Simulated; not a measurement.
# SbRu: one candidate structure, part 3 of 4

Aim: relax SbRu from this start, structure reported for this formula (Pnma, No. 62), and see where it ends.

DFT PBE, scalar-relativistic, plane waves, PAW.

**4. Relaxing cell and atoms**

Input file input.yaml:

```yaml
crystal:
  lattice:
    - [5.9141445369, 0.0, 0.0]
    - [0.0, 3.8521441363, 0.0]
    - [0.0, 0.0, 6.6148042477]
  atoms:
    - { symbol: Sb, position: [0.1986944135, 0.25, 0.5839423952] }
    - { symbol: Sb, position: [0.3013055865, 0.75, 0.0839423952] }
    - { symbol: Sb, position: [0.6986944135, 0.25, 0.9160576048] }
    - { symbol: Sb, position: [0.8013055865, 0.75, 0.4160576048] }
    - { symbol: Ru, position: [0.0058373383, 0.25, 0.2048853865] }
    - { symbol: Ru, position: [0.4941626617, 0.75, 0.7048853865] }
    - { symbol: Ru, position: [0.5058373383, 0.25, 0.2951146135] }
    - { symbol: Ru, position: [0.9941626617, 0.75, 0.7951146135] }
basis:
  ecutwfc: 420
kpoints:
  mp_grid: { grid: [6, 10, 6] }
hamiltonian:
  xc: pbe
scf:
  occupations: { method: gaussian, width: 0.1 }
output:
  forces: true
  stress: true
  eigenvalues: true
relax:
  adjacent_minimum: "off"
  f_tol: 0.01
  max_steps: 80
  cell: { stress_tol: 0.05 }
```

Started as:

```console
$ dft run input.yaml --threads 1 --pin off --max-ram 2560MiB --backend cpu --events-out ev --progress --plain --runs-dir out
```

Standard output:

```text
Warning: RAYON_NUM_THREADS=1 ignored (pool sized by the plan → 1); use --threads N
Engine: dft, aarch64-unknown-linux-gnu
Pseudopotentials: kind: paw
Pseudopotential: Sb, paw, valence charge 15, recommended cutoff 420 eV (normal), Sb.paw
Pseudopotential: Ru, paw, valence charge 16, recommended cutoff 420 eV (normal), Ru.paw
Functional definition: PBE
  parameter kappa = 0.804
  parameter beta = 0.06672455060314922
  exchange = pbe_x(kappa = kappa, mu = beta*pi^2/3)
  correlation = pbe_c(beta = beta)
Crystal: 8 atoms, lattice volume = 150.699 Å³
Basis set: ecut = 420 eV, 2945 PW (Γ), exchange–correlation on 80×54×90 points (8 copies of the dense FFT grid, shifted against one another)
Bands: 75, of which v1, the nominal top of the filled ones, is band 62 counted from 1 (61 counted from 0)
Symmetry: 8 space group operations
Space group: Pnma (ITA 62), of the structure as read, at distance tolerance 5.3e-5 Å
k-points: 96 of 360
Non-local potential: Sb, projectors of the file, l = 0: 2, l = 1: 2, l = 2: 2, l = 3: 2
Non-local potential: Ru, projectors of the file, l = 0: 3, l = 1: 2, l = 2: 2, l = 3: 1
PAW form: soft (Blöchl's): semilocal exchange-correlation on the pseudo side does not see the compensation charge
PAW one-centre angular grid: Sb, 590 points (default); XC on 64 Gauss nodes
PAW one-centre angular grid: Ru, 590 points (default); XC on 64 Gauss nodes
Initial density: superposition of atomic densities (neutral atoms: chi_scale 0, normalization atom), corrected by the library's trained network
Initial wavefunctions: pseudopotential atomic-orbital guess
Functional: x = pbe(κ = 0.804, μ = 0.2195149727645171), c = pbe(β = 0.06672455060314922)
SCF iter   1: F=—  HF=-49453.472394 eV  |F-HF|=—  |Δ(HF+E_count)|=         —  Δρ=3.79e-3  dr2=8.91e-3  ethr=1.77e-3  ⟨swp⟩=5.9  Hψ=26227  notcnv=0  defer=45
preconditioner: auto → Kerker (q_TF=auto, 2.641 Å⁻¹)  [metal: Δε(μ)=0.005 eV  Ē_g=18.021 eV  σ=0.100 eV  W_gap=0.03  n_scr=42 (ndim 8)  ℏωp=29.0 eV  f_vac=0.000  D(μ)=9.50/eV (n_scr^D=92)]
SCF iter   2: F=—  HF=-49453.473437 eV  |F-HF|=—  |Δ(HF+E_count)|=   1.04e-3  Δρ=2.12e-3  dr2=3.00e-3  ethr=7.19e-6  ⟨swp⟩=2.2  Hψ=12182  notcnv=0  defer=58
SCF iter   3: F=—  HF=-49453.473888 eV  |F-HF|=—  |Δ(HF+E_count)|=   4.51e-4  Δρ=2.60e-4  dr2=8.31e-5  ethr=2.42e-6  ⟨swp⟩=2.0  Hψ=8966  notcnv=0  defer=58
SCF iter   4: F=—  HF=-49453.473879 eV  |F-HF|=—  |Δ(HF+E_count)|=   9.42e-6  Δρ=7.87e-5  dr2=9.35e-6  ethr=6.70e-8  ⟨swp⟩=2.0  Hψ=11879  notcnv=0  defer=58
SCF iter   5: F=—  HF=-49453.473878 eV  |F-HF|=—  |Δ(HF+E_count)|=   3.67e-7  Δρ=2.41e-5  dr2=1.04e-6  ethr=7.54e-9  ⟨swp⟩=2.3  Hψ=10731  notcnv=0  defer=58
SCF iter   6: F=-49453.473878 eV  HF=-49453.473878 eV  |F-HF|=2.56e-8  |Δ(HF+E_count)|=  6.48e-10  Δρ=7.16e-6  dr2=9.96e-8  ethr=8.06e-11  ⟨swp⟩=7.8  Hψ=36364  notcnv=0
SCF 1 converged in 6 iterations: F = -49453.473878 eV  dr2 = 9.96e-8
relax step   1: F+E_penalty+E_count = -49453.47387839 eV  Δ(F+E_penalty+E_count) = +0.000e0 eV  max|allowed force component| = 2.998e-2 eV/Å  Δτ_max = 0.0000 Å  P = +0.032 GPa  Ω = 150.699 Å³  (6 SCF iters, dr2 threshold 1.00e-7 eV, accepted)
Crystal: 8 atoms, lattice volume = 151.184 Å³
Initial density: handed on by an earlier stage of this run
Initial wavefunctions: those handed on with the density
iter 1 solved again at ethr=2.72e-6 eV; its pass at ethr=3.10e-3 eV (dr2=3.38e-3 eV) is discarded
SCF iter   1: F=—  HF=-49453.473180 eV  |F-HF|=—  |Δ(HF+E_count)|=         —  Δρ=2.52e-3  dr2=3.67e-3  ethr=2.72e-6  ⟨swp⟩=2.0  Hψ=30770  notcnv=0
preconditioner: auto → Kerker (q_TF=auto, 2.640 Å⁻¹)  [metal: Δε(μ)=0.002 eV  Ē_g=18.014 eV  σ=0.100 eV  W_gap=0.01  n_scr=42 (ndim 8)  ℏωp=29.0 eV  f_vac=0.000  D(μ)=9.04/eV (n_scr^D=88)]
SCF iter   2: F=—  HF=-49453.472555 eV  |F-HF|=—  |Δ(HF+E_count)|=   6.25e-4  Δρ=1.37e-3  dr2=1.19e-3  ethr=2.72e-6  ⟨swp⟩=1.0  Hψ=7200  notcnv=0
SCF iter   3: F=—  HF=-49453.472315 eV  |F-HF|=—  |Δ(HF+E_count)|=   2.40e-4  Δρ=1.90e-4  dr2=6.11e-5  ethr=9.60e-7  ⟨swp⟩=2.0  Hψ=9084  notcnv=0
SCF iter   4: F=—  HF=-49453.472297 eV  |F-HF|=—  |Δ(HF+E_count)|=   1.81e-5  Δρ=4.67e-5  dr2=6.20e-6  ethr=4.92e-8  ⟨swp⟩=2.7  Hψ=11017  notcnv=0
SCF iter   5: F=—  HF=-49453.472296 eV  |F-HF|=—  |Δ(HF+E_count)|=   5.82e-7  Δρ=1.78e-5  dr2=6.59e-7  ethr=5.00e-9  ⟨swp⟩=2.0  Hψ=11058  notcnv=0
SCF iter   6: F=-49453.472296 eV  HF=-49453.472296 eV  |F-HF|=7.23e-9  |Δ(HF+E_count)|=   2.81e-8  Δρ=5.88e-6  dr2=4.46e-8  ethr=8.57e-11  ⟨swp⟩=6.3  Hψ=29161  notcnv=0
SCF 2 converged in 6 iterations: F = -49453.472296 eV  dr2 = 4.46e-8
relax step   2: F+E_penalty+E_count = -49453.47229627 eV  Δ(F+E_penalty+E_count) = +1.582e-3 eV  max|allowed force component| = 5.594e-2 eV/Å  Δτ_max = 0.0166 Å  P = -0.199 GPa  Ω = 151.184 Å³  energy of the carried Pulay correction = -2.129e-4 eV  (6 SCF iters, dr2 threshold 1.06e-7 eV, rejected (line search))
Crystal: 8 atoms, lattice volume = 150.812 Å³
Basis set: ecut = 420 eV, 2929 PW (Γ), exchange–correlation on 80×54×90 points (8 copies of the dense FFT grid, shifted against one another)
iter 1 solved again at ethr=9.42e-7 eV; its pass at ethr=3.10e-3 eV (dr2=1.17e-3 eV) is discarded
SCF iter   1: F=—  HF=-49453.475127 eV  |F-HF|=—  |Δ(HF+E_count)|=         —  Δρ=1.47e-3  dr2=1.35e-3  ethr=9.42e-7  ⟨swp⟩=2.3  Hψ=30473  notcnv=0
preconditioner: auto → Kerker (q_TF=auto, 2.641 Å⁻¹)  [metal: Δε(μ)=0.004 eV  Ē_g=18.030 eV  σ=0.100 eV  W_gap=0.02  n_scr=42 (ndim 8)  ℏωp=29.0 eV  f_vac=0.000  D(μ)=9.41/eV (n_scr^D=92)]
SCF iter   2: F=—  HF=-49453.474897 eV  |F-HF|=—  |Δ(HF+E_count)|=   2.31e-4  Δρ=7.99e-4  dr2=4.26e-4  ethr=9.42e-7  ⟨swp⟩=1.1  Hψ=7220  notcnv=0
SCF iter   3: F=—  HF=-49453.474806 eV  |F-HF|=—  |Δ(HF+E_count)|=   9.05e-5  Δρ=1.11e-4  dr2=1.88e-5  ethr=3.43e-7  ⟨swp⟩=2.0  Hψ=9059  notcnv=0
SCF iter   4: F=—  HF=-49453.474793 eV  |F-HF|=—  |Δ(HF+E_count)|=   1.34e-5  Δρ=2.69e-5  dr2=2.03e-6  ethr=1.51e-8  ⟨swp⟩=2.8  Hψ=11683  notcnv=0
SCF iter   5: F=—  HF=-49453.474794 eV  |F-HF|=—  |Δ(HF+E_count)|=   1.69e-6  Δρ=1.04e-5  dr2=2.23e-7  ethr=1.64e-9  ⟨swp⟩=2.0  Hψ=10891  notcnv=0
SCF iter   6: F=—  HF=-49453.474794 eV  |F-HF|=—  |Δ(HF+E_count)|=   3.77e-9  Δρ=3.07e-6  dr2=1.22e-8  ethr=1.80e-10  ⟨swp⟩=2.0  Hψ=9630  notcnv=0
SCF iter   7: F=—  HF=-49453.474794 eV  |F-HF|=—  |Δ(HF+E_count)|=   1.63e-9  Δρ=7.74e-7  dr2=1.14e-9  ethr=9.84e-12  ⟨swp⟩=2.0  Hψ=9660  notcnv=0
SCF iter   8: F=—  HF=-49453.474794 eV  |F-HF|=—  |Δ(HF+E_count)|=  2.47e-10  Δρ=3.03e-7  dr2=9.33e-11  ethr=1.00e-12  ⟨swp⟩=2.3  Hψ=11437  notcnv=0
SCF iter   9: F=-49453.474794 eV  HF=-49453.474794 eV  |F-HF|=7.28e-12  |Δ(HF+E_count)|=    0.00e0  Δρ=7.82e-8  dr2=7.60e-12  ethr=1.00e-12  ⟨swp⟩=4.0  Hψ=25219  notcnv=0
SCF 3 converged in 9 iterations: F = -49453.474794 eV  dr2 = 7.60e-12
relax step   3: F+E_penalty+E_count = -49453.47479433 eV  Δ(F+E_penalty+E_count) = -9.159e-4 eV  max|allowed force component| = 4.325e-3 eV/Å  Δτ_max = 0.0064 Å  P = +0.042 GPa  Ω = 150.812 Å³  energy of the carried Pulay correction = -4.958e-5 eV  (9 SCF iters, accepted)
Crystal: 8 atoms, lattice volume = 150.888 Å³
iter 1 solved again at ethr=3.83e-8 eV; its pass at ethr=3.10e-3 eV (dr2=4.75e-5 eV) is discarded
SCF iter   1: F=—  HF=-49453.474855 eV  |F-HF|=—  |Δ(HF+E_count)|=         —  Δρ=2.08e-4  dr2=2.74e-5  ethr=3.83e-8  ⟨swp⟩=3.0  Hψ=30648  notcnv=0
preconditioner: auto → Kerker (q_TF=auto, 2.640 Å⁻¹)  [metal: Δε(μ)=0.002 eV  Ē_g=18.026 eV  σ=0.100 eV  W_gap=0.01  n_scr=42 (ndim 8)  ℏωp=29.0 eV  f_vac=0.000  D(μ)=9.41/eV (n_scr^D=92)]
SCF iter   2: F=—  HF=-49453.474853 eV  |F-HF|=—  |Δ(HF+E_count)|=   2.62e-6  Δρ=1.08e-4  dr2=8.91e-6  ethr=2.21e-8  ⟨swp⟩=1.0  Hψ=7200  notcnv=0
SCF iter   3: F=—  HF=-49453.474839 eV  |F-HF|=—  |Δ(HF+E_count)|=   1.35e-5  Δρ=1.94e-5  dr2=7.06e-7  ethr=7.19e-9  ⟨swp⟩=2.8  Hψ=12144  notcnv=0
SCF iter   4: F=—  HF=-49453.474839 eV  |F-HF|=—  |Δ(HF+E_count)|=   1.04e-7  Δρ=4.92e-6  dr2=5.39e-8  ethr=5.70e-10  ⟨swp⟩=2.1  Hψ=8928  notcnv=0
iter 5 did not close the SCF: its close was put off for the readings that it lacked (scf_convergence_deferred on its scf_iter line)
SCF iter   5: F=-49453.474839 eV  HF=-49453.474839 eV  |F-HF|=1.79e-9  |Δ(HF+E_count)|=   3.99e-9  Δρ=1.76e-6  dr2=4.76e-9  ethr=4.34e-11  ⟨swp⟩=2.0  Hψ=11468  notcnv=0
SCF iter   6: F=-49453.474839 eV  HF=-49453.474839 eV  |F-HF|=4.37e-11  |Δ(HF+E_count)|=  5.09e-10  Δρ=4.77e-7  dr2=4.35e-10  ethr=3.84e-12  ⟨swp⟩=2.5  Hψ=24408  notcnv=0
SCF 4 converged in 6 iterations: F = -49453.474839 eV  dr2 = 4.35e-10
relax step   4: F+E_penalty+E_count = -49453.47483923 eV  Δ(F+E_penalty+E_count) = -4.490e-5 eV  max|allowed force component| = 4.164e-3 eV/Å  Δτ_max = 0.0012 Å  P = -0.014 GPa  Ω = 150.888 Å³  energy of the carried Pulay correction = -8.305e-5 eV  (6 SCF iters, dr2 threshold 2.28e-8 eV, accepted)
Initial wavefunctions: pseudopotential atomic-orbital guess (no wavefunctions were taken with the density)
iter 1 solved again at ethr=3.93e-8 eV; its pass at ethr=3.10e-3 eV (dr2=4.87e-5 eV) is discarded
SCF iter   1: F=—  HF=-49453.474908 eV  |F-HF|=—  |Δ(HF+E_count)|=         —  Δρ=7.40e-6  dr2=1.09e-8  ethr=3.93e-8  ⟨swp⟩=3.9  Hψ=47326  notcnv=0
SCF iter   2: F=—  HF=-49453.474898 eV  |F-HF|=—  |Δ(HF+E_count)|=   9.79e-6  Δρ=3.54e-6  dr2=2.09e-9  ethr=8.82e-12  ⟨swp⟩=3.0  Hψ=15488  notcnv=0
SCF iter   3: F=—  HF=-49453.474898 eV  |F-HF|=—  |Δ(HF+E_count)|=   3.08e-8  Δρ=6.80e-7  dr2=1.74e-10  ethr=1.68e-12  ⟨swp⟩=2.2  Hψ=10339  notcnv=0
iter 4 did not close the SCF: its close was put off for the readings that it lacked (scf_convergence_deferred on its scf_iter line)
SCF iter   4: F=-49453.474898 eV  HF=-49453.474898 eV  |F-HF|=1.46e-11  |Δ(HF+E_count)|=  9.46e-10  Δρ=1.08e-7  dr2=1.89e-11  ethr=1.00e-12  ⟨swp⟩=1.0  Hψ=7200  notcnv=0
iter 5 did not close the SCF: its close was put off for the readings that it lacked (scf_convergence_deferred on its scf_iter line)
SCF iter   5: F=-49453.474898 eV  HF=-49453.474898 eV  |F-HF|=1.46e-11  |Δ(HF+E_count)|=    0.00e0  Δρ=4.19e-8  dr2=3.43e-12  ethr=1.00e-12  ⟨swp⟩=1.0  Hψ=7200  notcnv=0
iter 6 did not close the SCF: its close was put off for the readings that it lacked (scf_convergence_deferred on its scf_iter line)
SCF iter   6: F=-49453.474898 eV  HF=-49453.474898 eV  |F-HF|=1.46e-11  |Δ(HF+E_count)|=  1.46e-11  Δρ=1.51e-8  dr2=2.78e-13  ethr=1.00e-12  ⟨swp⟩=1.0  Hψ=7200  notcnv=0
iter 7 did not close the SCF: its close was put off for the readings that it lacked (scf_convergence_deferred on its scf_iter line)
SCF iter   7: F=-49453.474898 eV  HF=-49453.474898 eV  |F-HF|=0.00e0  |Δ(HF+E_count)|=    0.00e0  Δρ=5.62e-9  dr2=2.53e-14  ethr=1.00e-12  ⟨swp⟩=1.0  Hψ=7200  notcnv=0
SCF iter   8: F=-49453.474898 eV  HF=-49453.474898 eV  |F-HF|=0.00e0  |Δ(HF+E_count)|=  1.46e-11  Δρ=1.24e-9  dr2=2.08e-15  ethr=1.00e-12  ⟨swp⟩=1.8  Hψ=17884  notcnv=0
SCF 5 converged in 8 iterations: F = -49453.474898 eV  dr2 = 2.08e-15
relax step   5: F+E_penalty+E_count = -49453.47489800 eV  Δ(F+E_penalty+E_count) = -5.877e-5 eV  max|allowed force component| = 4.177e-3 eV/Å  Δτ_max = 0.0000 Å  P = -0.014 GPa  Ω = 150.888 Å³  stress off target by 2.80e-2 GPa  SCF on the basis re-selected at this cell (its energy is not comparable with the rows above)  (8 SCF iters)
basis re-selected at this cell: Δ(F+E_penalty+E_count) = -5.877e-5 eV, ΔP = -0.000 GPa vs the last step (what re-selecting the basis moved, of the pressure what is left beyond the Pulay correction that the steps carried, after the strain that the cell walked since its last selection, with what the two solves' SCF thresholds leave and, on support functions, any second-order correction that the steps lacked; it is no measure of the basis error at this ecutwfc). This SCF's stress stands 2.80e-2 GPa from its target on what of the cell is left free (relax.cell.stress_tol is 5.00e-2 GPa) and its largest allowed force component is 4.18e-3 eV/Å (relax.f_tol is 1.00e-2 eV/Å): within both
SCF converged after 8 iterations
Free energy (F): -49453.474898 eV
Harris-Foulkes:  -49453.474898 eV  (|F-HF|=0.00e0)
Internal energy: -49453.427855 eV  (E = F + TS)
E sigma→0 (E₀):  -49453.451376 eV
Entropy (-TS):   -0.047043 eV (-5.880 meV/atom)
Fermi energy:    16.439481 eV
--- Per-component energies (eV) ---
  E_band       = -886.489885
  E_kinetic    = 2903.465631
  E_local      = -11621.347599  (includes V_loc(G=0)·N_el)
  E_nonlocal   = 2843.436718
  E_hartree    = 4613.632203
  E_xc         = -1318.219266
  E_vxc        = -1345.587436  (∫ρ·V_xc dr)
  E_paw        = -32162.520158  (= ΣΔE_a)
  E_vpaw       = -2893.720909  (= ΣTr[D̂ρ^β])
  E_aug_tail   = -0.000702  (compensation charges beyond the density's cutoff)
  E_ewald      = -14711.874683
  E_smearing   = -0.047043  (= −TS)
  E_closure    = 0.000000  (closes the sum)
  Σ components = -49453.474898   (vs F -49453.474898, Δ=0.00e0)
--- Forces (eV/Å), atoms counted from 1 ---
  atom   1  Sb    -0.00185914     0.00000000     0.00417673
  atom   2  Sb     0.00185914     0.00000000     0.00417673
  atom   3  Sb    -0.00185914    -0.00000000    -0.00417673
  atom   4  Sb     0.00185914    -0.00000000    -0.00417673
  atom   5  Ru    -0.00091448     0.00000000    -0.00093051
  atom   6  Ru     0.00091448     0.00000000    -0.00093051
  atom   7  Ru    -0.00091448     0.00000000     0.00093051
  atom   8  Ru     0.00091448     0.00000000     0.00093051
  max |Σ_I F_I| component: 1.04e-17 eV/Å
--- Stress (GPa, compression-positive) ---
       -0.028009       0.000000       0.000000
        0.000000       0.008343       0.000000
        0.000000       0.000000      -0.023395
  P = ⅓ Tr σ = -0.0144 GPa (-0.144 kbar)
--- Band table (eV; the first three rows and the last of 96) ---
  k-point 0: bands = ["-55.4948", "-55.4914", "-55.4804", "-55.4773", "-25.7083", "-25.7011", "-25.5450", "-25.5371", "-25.5304", "-25.5246", "-25.5214", "-25.5205", "-25.5199", "-25.5035", "-25.5021", "-25.4924", "-12.5070", "-12.5064", "-12.4799", "-12.4787", "-12.4756", "-12.4611", "-12.4513", "-12.4356", "-12.4333", "-12.4324", "-12.4317", "-12.4287", "-12.4268", "-12.4216", "-12.4211", "-12.4195", "-12.4166", "-12.4141", "-12.4104", "-12.4054", "4.2989", "6.5299", "6.9901", "7.7275", "10.6718", "10.6987", "12.4661", "12.5408", "12.6817", "12.7513", "13.1662", "13.2766", "13.4527", "13.9030", "14.2725", "14.4701", "15.0315", "15.1604", "15.2638", "15.3821", "15.3975", "15.5876", "15.6009", "15.7177", "15.7664", "16.1120", "16.3670", "17.6988", "18.3751", "18.9161", "19.0063", "19.5174", "19.6751", "20.8331", "21.6310", "21.6588", "21.9642", "22.6318", "23.0841"]
  k-point 1: bands = ["-55.4946", "-55.4917", "-55.4801", "-55.4775", "-25.7078", "-25.7016", "-25.5440", "-25.5366", "-25.5313", "-25.5251", "-25.5243", "-25.5208", "-25.5161", "-25.5030", "-25.5028", "-25.4933", "-12.5068", "-12.5062", "-12.4795", "-12.4783", "-12.4744", "-12.4621", "-12.4502", "-12.4358", "-12.4339", "-12.4327", "-12.4324", "-12.4279", "-12.4273", "-12.4220", "-12.4217", "-12.4185", "-12.4175", "-12.4135", "-12.4107", "-12.4058", "4.3915", "6.1836", "7.1981", "7.7096", "10.4443", "11.2986", "12.2460", "12.5817", "12.6940", "12.7090", "13.0507", "13.3158", "13.5616", "13.8598", "14.3192", "14.3912", "14.8203", "14.9465", "15.1099", "15.1937", "15.5097", "15.6423", "15.7411", "15.7817", "16.0041", "16.2444", "16.3751", "17.7290", "18.4438", "18.8859", "18.8973", "19.2845", "19.8871", "20.9627", "21.0486", "22.1089", "22.1488", "22.5133", "23.1695"]
  k-point 2: bands = ["-55.4941", "-55.4924", "-55.4795", "-55.4779", "-25.7065", "-25.7029", "-25.5411", "-25.5350", "-25.5337", "-25.5291", "-25.5236", "-25.5215", "-25.5117", "-25.5048", "-25.5012", "-25.4955", "-12.5064", "-12.5060", "-12.4786", "-12.4778", "-12.4715", "-12.4645", "-12.4471", "-12.4377", "-12.4360", "-12.4338", "-12.4313", "-12.4284", "-12.4258", "-12.4229", "-12.4228", "-12.4198", "-12.4163", "-12.4118", "-12.4117", "-12.4071", "4.6625", "5.6253", "7.4185", "7.6559", "10.5826", "11.6489", "12.1229", "12.6478", "12.6815", "12.7628", "12.9487", "13.4011", "13.6761", "13.9747", "14.2395", "14.2992", "14.3176", "14.7007", "14.7340", "15.2389", "15.3858", "15.7577", "15.8528", "15.9915", "15.9983", "16.0424", "17.1173", "17.8620", "18.4442", "18.5166", "18.6346", "19.2444", "20.3517", "20.7145", "21.2966", "22.1881", "22.2847", "22.4975", "23.5102"]
  k-point 95: bands = ["-55.4856", "-55.4856", "-55.4856", "-55.4856", "-25.6175", "-25.6175", "-25.6175", "-25.6175", "-25.5396", "-25.5396", "-25.5396", "-25.5396", "-25.5042", "-25.5042", "-25.5042", "-25.5042", "-12.4921", "-12.4921", "-12.4921", "-12.4921", "-12.4512", "-12.4512", "-12.4512", "-12.4512", "-12.4351", "-12.4351", "-12.4351", "-12.4351", "-12.4178", "-12.4178", "-12.4178", "-12.4178", "-12.4060", "-12.4060", "-12.4060", "-12.4060", "6.8981", "6.8981", "6.8981", "6.8981", "10.9504", "10.9504", "10.9504", "10.9504", "13.1744", "13.1744", "13.1744", "13.1744", "13.6806", "13.6806", "13.6806", "13.6806", "14.9510", "14.9510", "14.9510", "14.9510", "15.7666", "15.7666", "15.7666", "15.7666", "16.1543", "16.1543", "16.1543", "16.1543", "19.1283", "19.1283", "19.1283", "19.1283", "20.0227", "20.0227", "20.0227", "20.0227", "21.9661", "21.9661", "21.9661"]
--- Relaxed structure (4 steps of the walk, 3 accepted, 1 SCFs on fresh bases) ---
  F+E_penalty+E_count = -49453.47489800 eV   max|allowed force component| = 4.177e-3 eV/Å   (the final SCF, on the basis selected at the relaxed cell)
  cell:  # Å, volume = 150.8883 Å³
    - [5.905068459792718, 0.0, 0.0]
    - [0.0, 3.8639127434439704, 0.0]
    - [0.0, 0.0, 6.6130746928875235]
  atoms:
    - { symbol: Sb, position: [0.1998305932799803, 0.25, 0.5842062646083015] }
    - { symbol: Sb, position: [0.3001694067200197, 0.75, 0.08420626460830144] }
    - { symbol: Sb, position: [0.6998305932799802, 0.25, 0.9157937353916985] }
    - { symbol: Sb, position: [0.8001694067200196, 0.75, 0.41579373539169856] }
    - { symbol: Ru, position: [0.0059201465730176935, 0.25, 0.2059895629026295] }
    - { symbol: Ru, position: [0.49407985342698224, 0.75, 0.7059895629026297] }
    - { symbol: Ru, position: [0.5059201465730176, 0.25, 0.2940104370973705] }
    - { symbol: Ru, position: [0.9940798534269822, 0.75, 0.7940104370973705] }
```

It took 7.3 min on 1 thread of Arm Neoverse V1, shared host; peak memory 0.93 GiB.

Step by step:

| step | energy from step 1 (eV/cell) | largest force component (eV/Å) | pressure (GPa) | volume (Å³) |
| --- | --- | --- | --- | --- |
| 1 | 0.0000 | 0.0300 | 0.03 | 150.70 |
| 2 | 0.0016 | 0.0559 | -0.20 | 151.18 |
| 3 | -0.0009 | 0.0043 | 0.04 | 150.81 |
| 4 | -0.0010 | 0.0042 | -0.01 | 150.89 |
| 5 | -0.0010 | 0.0042 | -0.01 | 150.89 |

Step 1 is the start. Step 5 repeats the geometry before it on a plane-wave basis chosen anew for that cell, so its energy need not be comparable with the rows above. Step 2 was tried and not accepted.

|  | before | after | change |
| --- | --- | --- | --- |
| a (Å) | 5.914 | 5.905 | -0.2 % |
| b (Å) | 3.852 | 3.864 | +0.3 % |
| c (Å) | 6.615 | 6.613 | 0.0 % |
| volume (Å³/atom) | 18.84 | 18.86 | +0.1 % |
| shortest distance (Å) | 2.636 | 2.636 | 0.0 % |
| space group (0.01 Å) | Pnma | Pnma | same |

The run keeps the 8 symmetry operations of the start, so it could not have lowered the symmetry.

(Part 3 of 4 ends here.)
